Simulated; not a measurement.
Molecular dynamics of MgCl$_{2}$

The input (input.yaml):

```yaml
crystal:
  lattice:
    - [-3.654961, -2.110193, 5.959132]
    - [3.654961, -2.110193, 5.959132]
    - [0.0, 4.220386, 5.959132]
  atoms:
    - { symbol: Mg, position: [-0.01188731, -0.06135436, 0.02784634] }
    - { symbol: Cl, position: [0.24769466, 0.20604851, 0.30683161] }
    - { symbol: Cl, position: [0.75123502, 0.7181903, 0.76803536] }
    - { symbol: Mg, position: [0.43748181, 0.42730049, 0.03534225] }
    - { symbol: Cl, position: [0.75279778, 0.68908033, 0.27569179] }
    - { symbol: Cl, position: [0.18634771, 0.24346401, 0.79004041] }
    - { symbol: Mg, position: [0.48641428, -0.01310972, 0.54680424] }
    - { symbol: Cl, position: [0.71571645, 0.26179711, 0.81123998] }
    - { symbol: Cl, position: [0.25132279, 0.69190679, 0.23093413] }
    - { symbol: Mg, position: [-0.04714713, 0.52451447, 0.53354314] }
    - { symbol: Cl, position: [0.2400982, 0.74675327, 0.77303247] }
    - { symbol: Cl, position: [0.75088019, 0.22605124, 0.26338363] }
basis:
  ecutwfc: 500.0
kpoints:
  mp_grid: { grid: [2, 2, 2] }
hamiltonian:
  xc: r2scan
scf:
  occupations: { method: fermi_dirac, width: 0.16 }
  lower_state_search: "off"
md:
  timestep: 2
  n_steps: 60
  ensemble: nvt_langevin
  temperature: 1440.0
  initial_velocities: maxwell_boltzmann
  seed: 557907
  friction: 0.02
  temperature_schedule:
    - { n_steps: 45, end_temperature: 300.0 }
    - { n_steps: 15, end_temperature: 300.0 }
```

Launched with:

```bash
$ dft run input.yaml --threads 2 --pin off --max-ram 5120MiB --backend cpu --events-out ev --progress --plain --runs-dir out
```

It goes on from the last frame of an earlier run, with new velocities.

Output, in part (step lines):

```
md step     0: t =     0.00 fs  T =  1320.0 K (target 1440.0 K)  F+E_penalty+E_count = -16397.89062458 eV  E_kin = 2.047478 eV  (7 SCF iters)
md step     1: t =     2.00 fs  T =  1292.8 K (target 1427.3 K)  F+E_penalty+E_count = -16397.82924884 eV  E_kin = 2.005363 eV  (7 SCF iters)
md step     2: t =     4.00 fs  T =  1245.0 K (target 1402.0 K)  F+E_penalty+E_count = -16397.77214870 eV  E_kin = 1.931092 eV  (7 SCF iters)
md step     3: t =     6.00 fs  T =  1084.7 K (target 1376.7 K)  F+E_penalty+E_count = -16397.73361617 eV  E_kin = 1.682526 eV  (7 SCF iters)
md step     4: t =     8.00 fs  T =  1115.1 K (target 1351.3 K)  F+E_penalty+E_count = -16397.72401747 eV  E_kin = 1.729686 eV  (7 SCF iters)
md step     5: t =    10.00 fs  T =  1168.9 K (target 1326.0 K)  F+E_penalty+E_count = -16397.74009820 eV  E_kin = 1.813087 eV  (6 SCF iters)
md step     6: t =    12.00 fs  T =  1260.2 K (target 1300.7 K)  F+E_penalty+E_count = -16397.75299320 eV  E_kin = 1.954720 eV  (6 SCF iters)
md step     7: t =    14.00 fs  T =  1249.7 K (target 1275.3 K)  F+E_penalty+E_count = -16397.75440062 eV  E_kin = 1.938470 eV  (6 SCF iters)
md step     8: t =    16.00 fs  T =  1285.7 K (target 1250.0 K)  F+E_penalty+E_count = -16397.76147457 eV  E_kin = 1.994315 eV  (6 SCF iters)
md step     9: t =    18.00 fs  T =  1435.3 K (target 1224.7 K)  F+E_penalty+E_count = -16397.76090113 eV  E_kin = 2.226393 eV  (5 SCF iters)
md step    10: t =    20.00 fs  T =  1434.2 K (target 1199.3 K)  F+E_penalty+E_count = -16397.72493961 eV  E_kin = 2.224549 eV  (7 SCF iters)
md step    11: t =    22.00 fs  T =  1470.2 K (target 1174.0 K)  F+E_penalty+E_count = -16397.65455544 eV  E_kin = 2.280428 eV  (5 SCF iters)
md step    12: t =    24.00 fs  T =  1345.0 K (target 1148.7 K)  F+E_penalty+E_count = -16397.56506246 eV  E_kin = 2.086278 eV  (6 SCF iters)
md step    13: t =    26.00 fs  T =  1266.4 K (target 1123.3 K)  F+E_penalty+E_count = -16397.47133093 eV  E_kin = 1.964397 eV  (5 SCF iters)
md step    14: t =    28.00 fs  T =  1142.2 K (target 1098.0 K)  F+E_penalty+E_count = -16397.38480454 eV  E_kin = 1.771698 eV  (6 SCF iters)
md step    15: t =    30.00 fs  T =  1147.0 K (target 1072.7 K)  F+E_penalty+E_count = -16397.32032192 eV  E_kin = 1.779114 eV  (6 SCF iters)
md step    16: t =    32.00 fs  T =  1086.6 K (target 1047.3 K)  F+E_penalty+E_count = -16397.28075760 eV  E_kin = 1.685398 eV  (6 SCF iters)
md step    17: t =    34.00 fs  T =  1147.0 K (target 1022.0 K)  F+E_penalty+E_count = -16397.27854470 eV  E_kin = 1.779165 eV  (5 SCF iters)
md step    18: t =    36.00 fs  T =  1019.2 K (target 996.7 K)  F+E_penalty+E_count = -16397.30607385 eV  E_kin = 1.580916 eV  (6 SCF iters)
md step    19: t =    38.00 fs  T =  1127.7 K (target 971.3 K)  F+E_penalty+E_count = -16397.36833292 eV  E_kin = 1.749260 eV  (6 SCF iters)
md step    20: t =    40.00 fs  T =  1089.2 K (target 946.0 K)  F+E_penalty+E_count = -16397.46636815 eV  E_kin = 1.689440 eV  (7 SCF iters)
md step    21: t =    42.00 fs  T =  1127.1 K (target 920.7 K)  F+E_penalty+E_count = -16397.57684742 eV  E_kin = 1.748291 eV  (6 SCF iters)
md step    22: t =    44.00 fs  T =  1240.6 K (target 895.3 K)  F+E_penalty+E_count = -16397.68957445 eV  E_kin = 1.924291 eV  (6 SCF iters)
md step    23: t =    46.00 fs  T =  1250.5 K (target 870.0 K)  F+E_penalty+E_count = -16397.79985848 eV  E_kin = 1.939687 eV  (5 SCF iters)
md step    24: t =    48.00 fs  T =  1331.1 K (target 844.7 K)  F+E_penalty+E_count = -16397.90749984 eV  E_kin = 2.064631 eV  (5 SCF iters)
md step    25: t =    50.00 fs  T =  1476.7 K (target 819.3 K)  F+E_penalty+E_count = -16398.02088967 eV  E_kin = 2.290579 eV  (5 SCF iters)
md step    26: t =    52.00 fs  T =  1487.9 K (target 794.0 K)  F+E_penalty+E_count = -16398.15018413 eV  E_kin = 2.307936 eV  (6 SCF iters)
md step    27: t =    54.00 fs  T =  1422.6 K (target 768.7 K)  F+E_penalty+E_count = -16398.28094594 eV  E_kin = 2.206610 eV  (5 SCF iters)
md step    28: t =    56.00 fs  T =  1425.6 K (target 743.3 K)  F+E_penalty+E_count = -16398.39829695 eV  E_kin = 2.211284 eV  (5 SCF iters)
md step    29: t =    58.00 fs  T =  1404.1 K (target 718.0 K)  F+E_penalty+E_count = -16398.50263836 eV  E_kin = 2.177965 eV  (5 SCF iters)
md step    30: t =    60.00 fs  T =  1382.1 K (target 692.7 K)  F+E_penalty+E_count = -16398.59423048 eV  E_kin = 2.143789 eV  (7 SCF iters)
md step    31: t =    62.00 fs  T =  1334.7 K (target 667.3 K)  F+E_penalty+E_count = -16398.66786137 eV  E_kin = 2.070352 eV  (6 SCF iters)
md step    32: t =    64.00 fs  T =  1273.4 K (target 642.0 K)  F+E_penalty+E_count = -16398.71932276 eV  E_kin = 1.975245 eV  (5 SCF iters)
md step    33: t =    66.00 fs  T =  1189.0 K (target 616.7 K)  F+E_penalty+E_count = -16398.75069580 eV  E_kin = 1.844339 eV  (5 SCF iters)
md step    34: t =    68.00 fs  T =  1028.0 K (target 591.3 K)  F+E_penalty+E_count = -16398.76095247 eV  E_kin = 1.594591 eV  (5 SCF iters)
md step    35: t =    70.00 fs  T =   922.0 K (target 566.0 K)  F+E_penalty+E_count = -16398.75691093 eV  E_kin = 1.430182 eV  (5 SCF iters)
md step    36: t =    72.00 fs  T =   735.5 K (target 540.7 K)  F+E_penalty+E_count = -16398.74819790 eV  E_kin = 1.140824 eV  (5 SCF iters)
md step    37: t =    74.00 fs  T =   645.0 K (target 515.3 K)  F+E_penalty+E_count = -16398.73630617 eV  E_kin = 1.000502 eV  (5 SCF iters)
md step    38: t =    76.00 fs  T =   620.4 K (target 490.0 K)  F+E_penalty+E_count = -16398.72042696 eV  E_kin = 0.962369 eV  (5 SCF iters)
md step    39: t =    78.00 fs  T =   555.2 K (target 464.7 K)  F+E_penalty+E_count = -16398.70112852 eV  E_kin = 0.861122 eV  (5 SCF iters)
md step    40: t =    80.00 fs  T =   506.4 K (target 439.3 K)  F+E_penalty+E_count = -16398.68009456 eV  E_kin = 0.785507 eV  (7 SCF iters)
md step    41: t =    82.00 fs  T =   500.6 K (target 414.0 K)  F+E_penalty+E_count = -16398.65557584 eV  E_kin = 0.776460 eV  (5 SCF iters)
md step    42: t =    84.00 fs  T =   509.9 K (target 388.7 K)  F+E_penalty+E_count = -16398.62895251 eV  E_kin = 0.790991 eV  (5 SCF iters)
md step    43: t =    86.00 fs  T =   499.0 K (target 363.3 K)  F+E_penalty+E_count = -16398.60888031 eV  E_kin = 0.774070 eV  (5 SCF iters)
md step    44: t =    88.00 fs  T =   522.8 K (target 338.0 K)  F+E_penalty+E_count = -16398.59414548 eV  E_kin = 0.810941 eV  (5 SCF iters)
md step    45: t =    90.00 fs  T =   518.8 K (target 312.7 K)  F+E_penalty+E_count = -16398.57965010 eV  E_kin = 0.804785 eV  (5 SCF iters)
md step    46: t =    92.00 fs  T =   463.4 K (target 300.0 K)  F+E_penalty+E_count = -16398.56756008 eV  E_kin = 0.718713 eV  (5 SCF iters)
md step    47: t =    94.00 fs  T =   428.9 K (target 300.0 K)  F+E_penalty+E_count = -16398.56477552 eV  E_kin = 0.665223 eV  (5 SCF iters)
md step    48: t =    96.00 fs  T =   425.9 K (target 300.0 K)  F+E_penalty+E_count = -16398.57390344 eV  E_kin = 0.660671 eV  (5 SCF iters)
md step    49: t =    98.00 fs  T =   389.0 K (target 300.0 K)  F+E_penalty+E_count = -16398.58669298 eV  E_kin = 0.603397 eV  (5 SCF iters)
md step    50: t =   100.00 fs  T =   356.5 K (target 300.0 K)  F+E_penalty+E_count = -16398.59963157 eV  E_kin = 0.552911 eV  (7 SCF iters)
md step    51: t =   102.00 fs  T =   355.4 K (target 300.0 K)  F+E_penalty+E_count = -16398.61441061 eV  E_kin = 0.551283 eV  (5 SCF iters)
md step    52: t =   104.00 fs  T =   366.7 K (target 300.0 K)  F+E_penalty+E_count = -16398.62807044 eV  E_kin = 0.568770 eV  (5 SCF iters)
md step    53: t =   106.00 fs  T =   317.2 K (target 300.0 K)  F+E_penalty+E_count = -16398.64085479 eV  E_kin = 0.492064 eV  (5 SCF iters)
md step    54: t =   108.00 fs  T =   354.6 K (target 300.0 K)  F+E_penalty+E_count = -16398.65767231 eV  E_kin = 0.550099 eV  (5 SCF iters)
md step    55: t =   110.00 fs  T =   401.2 K (target 300.0 K)  F+E_penalty+E_count = -16398.67836208 eV  E_kin = 0.622245 eV  (5 SCF iters)
md step    56: t =   112.00 fs  T =   404.4 K (target 300.0 K)  F+E_penalty+E_count = -16398.69946243 eV  E_kin = 0.627229 eV  (5 SCF iters)
md step    57: t =   114.00 fs  T =   424.4 K (target 300.0 K)  F+E_penalty+E_count = -16398.72223741 eV  E_kin = 0.658300 eV  (5 SCF iters)
md step    58: t =   116.00 fs  T =   425.8 K (target 300.0 K)  F+E_penalty+E_count = -16398.74589135 eV  E_kin = 0.660429 eV  (5 SCF iters)
md step    59: t =   118.00 fs  T =   438.4 K (target 300.0 K)  F+E_penalty+E_count = -16398.77016503 eV  E_kin = 0.679985 eV  (5 SCF iters)
md step    60: t =   120.00 fs  T =   495.4 K (target 300.0 K)  F+E_penalty+E_count = -16398.79788300 eV  E_kin = 0.768418 eV  (7 SCF iters)
```

The run went to its last step. The schedule's set-point averaged 398 K over the second half and the system 606 K, so it lags behind the ramp. A run of 0.12 ps of so small a system gives no equilibrium averages. Limits of this set-up: coarse k mesh.

Mean squared displacements from the first frame to the last, about the centre of mass: Mg 0.19 Å², Cl 0.17 Å².

Last frame:

```xyz
12
Lattice="-3.6550 -2.1102 5.9591 3.6550 -2.1102 5.9591 0.0000 4.2204 5.9591" Properties=species:S:1:pos:R:3
Mg -0.021 0.295 -0.148
Cl -0.076 0.065 4.310
Cl -0.178 0.260 13.285
Mg -0.087 -1.934 5.798
Cl -0.043 -1.959 10.453
Cl -0.246 2.280 7.304
Mg -1.967 1.435 5.924
Cl -2.033 1.187 10.550
Cl 2.125 -0.639 7.199
Mg 1.561 1.193 5.638
Cl 1.629 1.379 10.377
Cl -1.639 -0.849 7.215
```

The run took 14 min on 2 threads of Arm Neoverse V2, with other jobs on the host, peak memory 1.3 GiB.
